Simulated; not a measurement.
# AlOs: how the settings move a relaxation, part 2 of 2

How sensitive is a relaxation of AlOs to its settings? A reference run comes first, then two runs with altered input.

Reference level DFT, LDA, PAW with the program's default frozen-core files, scalar-relativistic; relaxation of cell and atoms.

**4. Variant: lower_state_search light, ecutwfc 500 eV**

The input, input.yaml:

```yaml
crystal:
  lattice:
    - [2.99791198, 0.0, 0.0]
    - [0.0, 2.99791198, 0.0]
    - [0.0, 0.0, 2.99791198]
  atoms:
    - { symbol: Al, position: [0.0, 0.0, 0.0] }
    - { symbol: Os, position: [0.5, 0.5, 0.5] }
kpoints:
  mp_grid: { grid: [16, 16, 16] }
scf:
  occupations: { method: fermi_dirac, width: 0.05 }
  lower_state_search: light
hamiltonian:
  xc: lda
  pseudopotentials: { kind: paw }
relax:
  f_tol: 0.002
  max_steps: 80
  cell: {}
output:
  forces: true
  stress: true
basis:
  ecutwfc: "500 eV"
```

Run with:

```sh
$ dft run input.yaml --threads 1 --pin off --max-ram 2560MiB --backend cpu --events-out ev --progress --plain --runs-dir out
```

The program printed:

```text
Engine: dft
Pseudopotentials: kind: paw
Pseudopotential: Al, paw, valence charge 3, recommended cutoff 420 eV (normal), Al.paw
Pseudopotential: Os, paw, valence charge 16, recommended cutoff 420 eV (normal), Os.paw
Functional definition: SPW92
  exchange = slater_x
  correlation = pw_c
Crystal: 2 atoms, lattice volume = 26.944 Å³
Basis set: ecut = 500 eV, 691 PW (Γ)
Bands: 14, of which v1, the nominal top of the filled ones, is band 10 counted from 1 (9 counted from 0)
Symmetry: 48 space group operations
Space group: Pm-3m (ITA 221), of the structure as read, at distance tolerance 3.0e-5 Å
k-points: 165 of 4096
Non-local potential: Al, projectors of the file, l = 0: 2, l = 1: 2, l = 2: 1
Non-local potential: Os, projectors of the file, l = 0: 3, l = 1: 2, l = 2: 2, l = 3: 1
PAW form: soft (Blöchl's): semilocal exchange-correlation on the pseudo side does not see the compensation charge
PAW frozen core: Al, regenerated for the run's functional, and the local potential with it (the file was generated under x = pbe(κ = 0.804, μ = 0.2195149727645171), c = pbe(β = 0.06672455060314922))
PAW frozen core: Os, regenerated for the run's functional, and the local potential with it (the file was generated under x = pbe(κ = 0.804, μ = 0.2195149727645171), c = pbe(β = 0.06672455060314922))
PAW one-centre angular grid: Al, 110 points (default); XC on 64 Gauss nodes
PAW one-centre angular grid: Os, 590 points (default); XC on 64 Gauss nodes
Initial density: superposition of atomic densities (neutral atoms: chi_scale 0, normalization atom), corrected by the library's trained network
Initial wavefunctions: pseudopotential atomic-orbital guess
Functional: x = slater, c = lda
SCF iter   1: F=—  HF=-11632.119127 eV  |F-HF|=—  |Δ(HF+E_count)|=         —  Δρ=5.31e-3  dr2=1.89e-3  ethr=1.77e-3  ⟨swp⟩=4.7  Hψ=11268  notcnv=0
preconditioner: auto → none  [metal: Δε(μ)=0.020 eV  Ē_g=9.305 eV  σ=0.050 eV  W_gap=0.10  n_scr=6 (ndim 8)  ℏωp=23.7 eV  f_vac=0.000  D(μ)=1.31/eV (n_scr^D=18)  sad-step TF]
SCF iter   2: F=—  HF=-11632.119126 eV  |F-HF|=—  |Δ(HF+E_count)|=   1.68e-6  Δρ=2.91e-3  dr2=6.58e-4  ethr=9.95e-6  ⟨swp⟩=2.2  Hψ=4256  notcnv=0
SCF iter   3: F=—  HF=-11632.118984 eV  |F-HF|=—  |Δ(HF+E_count)|=   1.41e-4  Δρ=1.67e-4  dr2=4.93e-6  ethr=3.46e-6  ⟨swp⟩=1.3  Hψ=2652  notcnv=0
SCF iter   4: F=—  HF=-11632.118986 eV  |F-HF|=—  |Δ(HF+E_count)|=   1.79e-6  Δρ=2.81e-5  dr2=1.46e-7  ethr=2.59e-8  ⟨swp⟩=2.1  Hψ=3176  notcnv=0
iter 5 did not close the SCF: its close was put off for the readings that it lacked (scf_convergence_deferred on its scf_iter line)
SCF iter   5: F=-11632.118986 eV  HF=-11632.118986 eV  |F-HF|=1.98e-9  |Δ(HF+E_count)|=   4.19e-8  Δρ=4.03e-6  dr2=2.37e-9  ethr=7.69e-10  ⟨swp⟩=2.5  Hψ=3739  notcnv=0
SCF iter   6: F=-11632.118986 eV  HF=-11632.118986 eV  |F-HF|=3.64e-11  |Δ(HF+E_count)|=   1.08e-9  Δρ=5.69e-7  dr2=5.38e-11  ethr=1.25e-11  ⟨swp⟩=1.0  Hψ=6805  notcnv=0
SCF 1 converged in 6 iterations: F = -11632.118986 eV  dr2 = 5.38e-11
relax step   1: F+E_penalty+E_count = -11632.11898612 eV  Δ(F+E_penalty+E_count) = +0.000e0 eV  max|allowed force component| = 2.945e-29 eV/Å  Δτ_max = 0.0000 Å  P = -6.239 GPa  Ω = 26.944 Å³  (6 SCF iters, dr2 threshold 1.00e-7 eV, accepted)
Crystal: 2 atoms, lattice volume = 25.935 Å³
Initial density: handed on by an earlier stage of this run
Initial wavefunctions: those handed on with the density
iter 1 solved again at ethr=4.88e-6 eV; its pass at ethr=3.10e-3 eV (dr2=9.27e-4 eV) is discarded
SCF iter   1: F=—  HF=-11632.129237 eV  |F-HF|=—  |Δ(HF+E_count)|=         —  Δρ=1.91e-3  dr2=7.40e-4  ethr=4.88e-6  ⟨swp⟩=1.0  Hψ=14455  notcnv=0
preconditioner: auto → none  [metal: Δε(μ)=0.024 eV  Ē_g=9.648 eV  σ=0.050 eV  W_gap=0.12  n_scr=6 (ndim 8)  ℏωp=24.2 eV  f_vac=0.000  D(μ)=1.22/eV (n_scr^D=6)]
SCF iter   2: F=—  HF=-11632.128790 eV  |F-HF|=—  |Δ(HF+E_count)|=   4.47e-4  Δρ=8.26e-4  dr2=1.03e-4  ethr=3.89e-6  ⟨swp⟩=1.8  Hψ=2869  notcnv=0
SCF iter   3: F=—  HF=-11632.128697 eV  |F-HF|=—  |Δ(HF+E_count)|=   9.36e-5  Δρ=6.66e-5  dr2=8.76e-7  ethr=5.42e-7  ⟨swp⟩=2.2  Hψ=2925  notcnv=0
iter 4 did not close the SCF: its close was put off for the readings that it lacked (scf_convergence_deferred on its scf_iter line)
SCF iter   4: F=-11632.128696 eV  HF=-11632.128696 eV  |F-HF|=2.88e-9  |Δ(HF+E_count)|=   4.17e-7  Δρ=8.79e-6  dr2=8.73e-9  ethr=4.61e-9  ⟨swp⟩=2.5  Hψ=3523  notcnv=0
iter 5 did not close the SCF: its close was put off for the readings that it lacked (scf_convergence_deferred on its scf_iter line)
SCF iter   5: F=-11632.128696 eV  HF=-11632.128696 eV  |F-HF|=5.82e-11  |Δ(HF+E_count)|=  4.00e-11  Δρ=6.34e-7  dr2=9.07e-11  ethr=4.59e-11  ⟨swp⟩=2.4  Hψ=3207  notcnv=0
SCF iter   6: F=-11632.128696 eV  HF=-11632.128696 eV  |F-HF|=1.82e-12  |Δ(HF+E_count)|=  1.64e-11  Δρ=6.63e-8  dr2=5.41e-13  ethr=1.00e-12  ⟨swp⟩=1.0  Hψ=6464  notcnv=0
SCF 2 converged in 6 iterations: F = -11632.128696 eV  dr2 = 5.41e-13
relax step   2: F+E_penalty+E_count = -11632.12869628 eV  Δ(F+E_penalty+E_count) = -9.710e-3 eV  max|allowed force component| = 1.139e-29 eV/Å  Δτ_max = 0.0000 Å  P = +3.538 GPa  Ω = 25.935 Å³  energy of the carried Pulay correction = +1.417e-4 eV  (6 SCF iters, dr2 threshold 2.00e-7 eV, accepted)
Crystal: 2 atoms, lattice volume = 26.291 Å³
iter 1 solved again at ethr=4.39e-7 eV; its pass at ethr=3.10e-3 eV (dr2=8.33e-5 eV) is discarded
SCF iter   1: F=—  HF=-11632.132437 eV  |F-HF|=—  |Δ(HF+E_count)|=         —  Δρ=6.79e-4  dr2=9.43e-5  ethr=4.39e-7  ⟨swp⟩=2.0  Hψ=14441  notcnv=0
preconditioner: auto → none  [metal: Δε(μ)=0.024 eV  Ē_g=9.528 eV  σ=0.050 eV  W_gap=0.12  n_scr=6 (ndim 8)  ℏωp=24.0 eV  f_vac=0.000  D(μ)=1.24/eV (n_scr^D=6)]
SCF iter   2: F=—  HF=-11632.132379 eV  |F-HF|=—  |Δ(HF+E_count)|=   5.78e-5  Δρ=2.98e-4  dr2=1.34e-5  ethr=4.39e-7  ⟨swp⟩=2.0  Hψ=2973  notcnv=0
iter 3 did not close the SCF: its close was put off for the readings that it lacked (scf_convergence_deferred on its scf_iter line)
SCF iter   3: F=-11632.132365 eV  HF=-11632.132365 eV  |F-HF|=1.68e-7  |Δ(HF+E_count)|=   1.42e-5  Δρ=2.79e-5  dr2=1.78e-7  ethr=7.06e-8  ⟨swp⟩=2.1  Hψ=2919  notcnv=0
iter 4 did not close the SCF: its close was put off for the readings that it lacked (scf_convergence_deferred on its scf_iter line)
SCF iter   4: F=-11632.132365 eV  HF=-11632.132365 eV  |F-HF|=2.60e-10  |Δ(HF+E_count)|=   7.85e-8  Δρ=3.64e-6  dr2=1.25e-9  ethr=9.35e-10  ⟨swp⟩=2.7  Hψ=3670  notcnv=0
iter 5 did not close the SCF: its close was put off for the readings that it lacked (scf_convergence_deferred on its scf_iter line)
SCF iter   5: F=-11632.132365 eV  HF=-11632.132365 eV  |F-HF|=9.09e-12  |Δ(HF+E_count)|=  1.31e-10  Δρ=2.11e-7  dr2=5.50e-12  ethr=6.59e-12  ⟨swp⟩=2.3  Hψ=3801  notcnv=0
SCF iter   6: F=-11632.132365 eV  HF=-11632.132365 eV  |F-HF|=0.00e0  |Δ(HF+E_count)|=  9.09e-12  Δρ=3.78e-8  dr2=2.89e-13  ethr=1.00e-12  ⟨swp⟩=1.0  Hψ=5280  notcnv=0
SCF 3 converged in 6 iterations: F = -11632.132365 eV  dr2 = 2.89e-13
relax step   3: F+E_penalty+E_count = -11632.13236498 eV  Δ(F+E_penalty+E_count) = -3.669e-3 eV  max|allowed force component| = 2.514e-30 eV/Å  Δτ_max = 0.0000 Å  P = -0.148 GPa  Ω = 26.291 Å³  energy of the carried Pulay correction = +9.103e-5 eV  (6 SCF iters, dr2 threshold 2.00e-7 eV, accepted)
Crystal: 2 atoms, lattice volume = 26.276 Å³
iter 1 solved again at ethr=7.92e-10 eV; its pass at ethr=3.10e-3 eV (dr2=1.50e-7 eV) is discarded
SCF iter   1: F=—  HF=-11632.132374 eV  |F-HF|=—  |Δ(HF+E_count)|=         —  Δρ=2.75e-5  dr2=1.57e-7  ethr=7.92e-10  ⟨swp⟩=2.0  Hψ=13930  notcnv=0
preconditioner: auto → none  [metal: Δε(μ)=0.023 eV  Ē_g=9.532 eV  σ=0.050 eV  W_gap=0.12  n_scr=6 (ndim 8)  ℏωp=24.0 eV  f_vac=0.000  D(μ)=1.24/eV (n_scr^D=6)]
iter 2 did not close the SCF: its close was put off for the readings that it lacked (scf_convergence_deferred on its scf_iter line)
SCF iter   2: F=-11632.132374 eV  HF=-11632.132374 eV  |F-HF|=2.97e-8  |Δ(HF+E_count)|=   9.43e-8  Δρ=1.20e-5  dr2=2.19e-8  ethr=7.92e-10  ⟨swp⟩=2.0  Hψ=2968  notcnv=0
iter 3 did not close the SCF: its close was put off for the readings that it lacked (scf_convergence_deferred on its scf_iter line)
SCF iter   3: F=-11632.132374 eV  HF=-11632.132374 eV  |F-HF|=2.86e-10  |Δ(HF+E_count)|=   2.29e-8  Δρ=1.14e-6  dr2=2.93e-10  ethr=1.15e-10  ⟨swp⟩=2.1  Hψ=2928  notcnv=0
iter 4 did not close the SCF: its close was put off for the readings that it lacked (scf_convergence_deferred on its scf_iter line)
SCF iter   4: F=-11632.132374 eV  HF=-11632.132374 eV  |F-HF|=1.82e-12  |Δ(HF+E_count)|=  1.47e-10  Δρ=1.46e-7  dr2=2.05e-12  ethr=1.54e-12  ⟨swp⟩=2.7  Hψ=3665  notcnv=0
iter 5 did not close the SCF: its close was put off for the readings that it lacked (scf_convergence_deferred on its scf_iter line)
SCF iter   5: F=-11632.132374 eV  HF=-11632.132374 eV  |F-HF|=5.46e-12  |Δ(HF+E_count)|=  5.46e-12  Δρ=7.89e-9  dr2=7.62e-15  ethr=1.00e-12  ⟨swp⟩=1.0  Hψ=2310  notcnv=0
SCF iter   6: F=-11632.132374 eV  HF=-11632.132374 eV  |F-HF|=0.00e0  |Δ(HF+E_count)|=  1.82e-12  Δρ=1.69e-9  dr2=5.19e-16  ethr=1.00e-12  ⟨swp⟩=1.0  Hψ=5280  notcnv=0
SCF 4 converged in 6 iterations: F = -11632.132374 eV  dr2 = 5.19e-16
relax step   4: F+E_penalty+E_count = -11632.13237389 eV  Δ(F+E_penalty+E_count) = -8.904e-6 eV  max|allowed force component| = 7.126e-29 eV/Å  Δτ_max = 0.0000 Å  P = -0.003 GPa  Ω = 26.276 Å³  energy of the carried Pulay correction = +9.308e-5 eV  (6 SCF iters, dr2 threshold 5.48e-8 eV, accepted)
Initial wavefunctions: pseudopotential atomic-orbital guess (no wavefunctions were taken with the density)
iter 1 solved again at ethr=3.15e-9 eV; its pass at ethr=3.10e-3 eV (dr2=5.98e-7 eV) is discarded
SCF iter   1: F=—  HF=-11632.132285 eV  |F-HF|=—  |Δ(HF+E_count)|=         —  Δρ=2.87e-5  dr2=2.30e-8  ethr=3.15e-9  ⟨swp⟩=3.1  Hψ=18342  notcnv=0
SCF iter   2: F=—  HF=-11632.132285 eV  |F-HF|=—  |Δ(HF+E_count)|=   4.94e-9  Δρ=1.40e-5  dr2=5.17e-9  ethr=1.21e-10  ⟨swp⟩=1.0  Hψ=2310  notcnv=0
SCF iter   3: F=—  HF=-11632.132285 eV  |F-HF|=—  |Δ(HF+E_count)|=   2.18e-9  Δρ=5.74e-7  dr2=4.49e-11  ethr=2.72e-11  ⟨swp⟩=2.0  Hψ=2475  notcnv=0
iter 4 did not close the SCF: its close was put off for the readings that it lacked (scf_convergence_deferred on its scf_iter line)
SCF iter   4: F=-11632.132285 eV  HF=-11632.132285 eV  |F-HF|=1.82e-12  |Δ(HF+E_count)|=  1.82e-12  Δρ=1.56e-7  dr2=1.93e-12  ethr=1.00e-12  ⟨swp⟩=1.0  Hψ=2310  notcnv=0
iter 5 did not close the SCF: its close was put off for the readings that it lacked (scf_convergence_deferred on its scf_iter line)
SCF iter   5: F=-11632.132285 eV  HF=-11632.132285 eV  |F-HF|=1.82e-12  |Δ(HF+E_count)|=  5.46e-12  Δρ=9.68e-9  dr2=7.49e-15  ethr=1.00e-12  ⟨swp⟩=1.0  Hψ=2310  notcnv=0
iter 6 did not close the SCF: its close was put off for the readings that it lacked (scf_convergence_deferred on its scf_iter line)
SCF iter   6: F=-11632.132285 eV  HF=-11632.132285 eV  |F-HF|=7.28e-12  |Δ(HF+E_count)|=  3.64e-12  Δρ=1.96e-9  dr2=5.62e-16  ethr=1.00e-12  ⟨swp⟩=1.0  Hψ=2310  notcnv=0
iter 7 did not close the SCF: its close was put off for the readings that it lacked (scf_convergence_deferred on its scf_iter line)
SCF iter   7: F=-11632.132285 eV  HF=-11632.132285 eV  |F-HF|=0.00e0  |Δ(HF+E_count)|=    0.00e0  Δρ=2.90e-10  dr2=1.70e-17  ethr=1.00e-12  ⟨swp⟩=1.0  Hψ=2310  notcnv=0
SCF iter   8: F=-11632.132285 eV  HF=-11632.132285 eV  |F-HF|=0.00e0  |Δ(HF+E_count)|=    0.00e0  Δρ=3.77e-11  dr2=9.66e-20  ethr=1.00e-12  ⟨swp⟩=1.0  Hψ=5289  notcnv=0
SCF 5 converged in 8 iterations: F = -11632.132285 eV  dr2 = 9.66e-20
relax step   5: F+E_penalty+E_count = -11632.13228471 eV  Δ(F+E_penalty+E_count) = +8.918e-5 eV  max|allowed force component| = 2.071e-29 eV/Å  Δτ_max = 0.0000 Å  P = -0.005 GPa  Ω = 26.276 Å³  stress off target by 5.05e-3 GPa  SCF on the basis re-selected at this cell (its energy is not comparable with the rows above)  (8 SCF iters)
basis re-selected at this cell: Δ(F+E_penalty+E_count) = +8.918e-5 eV, ΔP = -0.002 GPa vs the last step (what re-selecting the basis moved, of the pressure what is left beyond the Pulay correction that the steps carried, after the strain that the cell walked since its last selection, with what the two solves' SCF thresholds leave and, on support functions, any second-order correction that the steps lacked; it is no measure of the basis error at this ecutwfc). This SCF's stress stands 5.05e-3 GPa from its target on what of the cell is left free (relax.cell.stress_tol is 5.00e-2 GPa) and its largest allowed force component is 2.07e-29 eV/Å (relax.f_tol is 2.00e-3 eV/Å): within both
SCF converged after 8 iterations
Free energy (F): -11632.132285 eV
Harris-Foulkes:  -11632.132285 eV  (|F-HF|=0.00e0)
Internal energy: -11632.121826 eV  (E = F + TS)
E sigma→0 (E₀):  -11632.127056 eV
Entropy (-TS):   -0.010458 eV (-5.229 meV/atom)
Fermi energy:    17.832744 eV
--- Per-component energies (eV) ---
  E_band       = -137.525490
  E_kinetic    = 593.881374
  E_local      = -1262.362460  (includes V_loc(G=0)·N_el)
  E_nonlocal   = 16.036467
  E_hartree    = 526.315408
  E_xc         = -307.251995
  E_vxc        = -316.807190  (∫ρ·V_xc dr)
  E_paw        = -9191.826346  (= ΣΔE_a)
  E_vpaw       = -220.904344  (= ΣTr[D̂ρ^β])
  E_aug_tail   = -0.000153  (compensation charges beyond the density's cutoff)
  E_ewald      = -2007.332573
  E_core_change = 0.418451  (= ΣΔE_core)
  E_smearing   = -0.010458  (= −TS)
  E_closure    = 0.000000  (closes the sum)
  Σ components = -11632.132285   (vs F -11632.132285, Δ=0.00e0)
--- Forces (eV/Å), atoms counted from 1 ---
  atom   1  Al     0.00000000     0.00000000    -0.00000000
  atom   2  Os    -0.00000000     0.00000000     0.00000000
  max |Σ_I F_I| component: 4.27e-29 eV/Å
--- Stress (GPa, compression-positive) ---
       -0.005052      -0.000000      -0.000000
       -0.000000      -0.005052       0.000000
       -0.000000      -0.000000      -0.005052
  P = ⅓ Tr σ = -0.0051 GPa (-0.051 kbar)
--- Relaxed structure (4 steps of the walk, 4 accepted, 1 SCFs on fresh bases) ---
  F+E_penalty+E_count = -11632.13228471 eV   max|allowed force component| = 2.071e-29 eV/Å   (the final SCF, on the basis selected at the relaxed cell)
  cell:  # Å, volume = 26.2764 Å³
    - [2.972957689101947, -1.2839532962581574e-34, -1.9259299443872356e-34]
    - [-1.2839532962581574e-34, 2.972957689101947, -6.419766481290786e-35]
    - [-1.9259299443872356e-34, -6.419766481290786e-35, 2.972957689101947]
  atoms:
    - { symbol: Al, position: [-1.3383828736956585e-36, -7.607825828424335e-49, 1.6729785921259446e-37] }
    - { symbol: Os, position: [0.49999999999999994, 0.49999999999999994, 0.49999999999999994] }
```

It took 30 s on 1 thread of Arm Neoverse N1, shared host; peak memory 0.35 GiB.

Changing the search for lower states and cutoff moves the energy by -0.8 meV/atom.

**5. All runs together**

This closing draws on all 2 parts.

| run | ending | energy change | pressure (GPa) | gap (eV) | force (eV/Å) | cycles | time |
| --- | --- | --- | --- | --- | --- | --- | --- |
| reference | converged | 0 | 0.0 | 0.00 | 0.00 | 32 | 27 s |
| 1: mixing.algorithm msr1, mixing.beta 0.3, mixing.ndim 16 | converged | 0.0 meV/atom | 0.0 | 0.00 | 0.00 | 22 | 23 s |
| 2: lower_state_search light, ecutwfc 500 eV | converged | -0.8 meV/atom | 0.0 | 0.00 | 0.00 | 32 | 30 s |

**Reading.** Of the converged runs whose energies compare with the reference's, «lower_state_search light, ecutwfc 500 eV» moves the energy most (-0.8 meV/atom) and «mixing.algorithm msr1, mixing.beta 0.3, mixing.ndim 16» least (0.0 meV/atom).
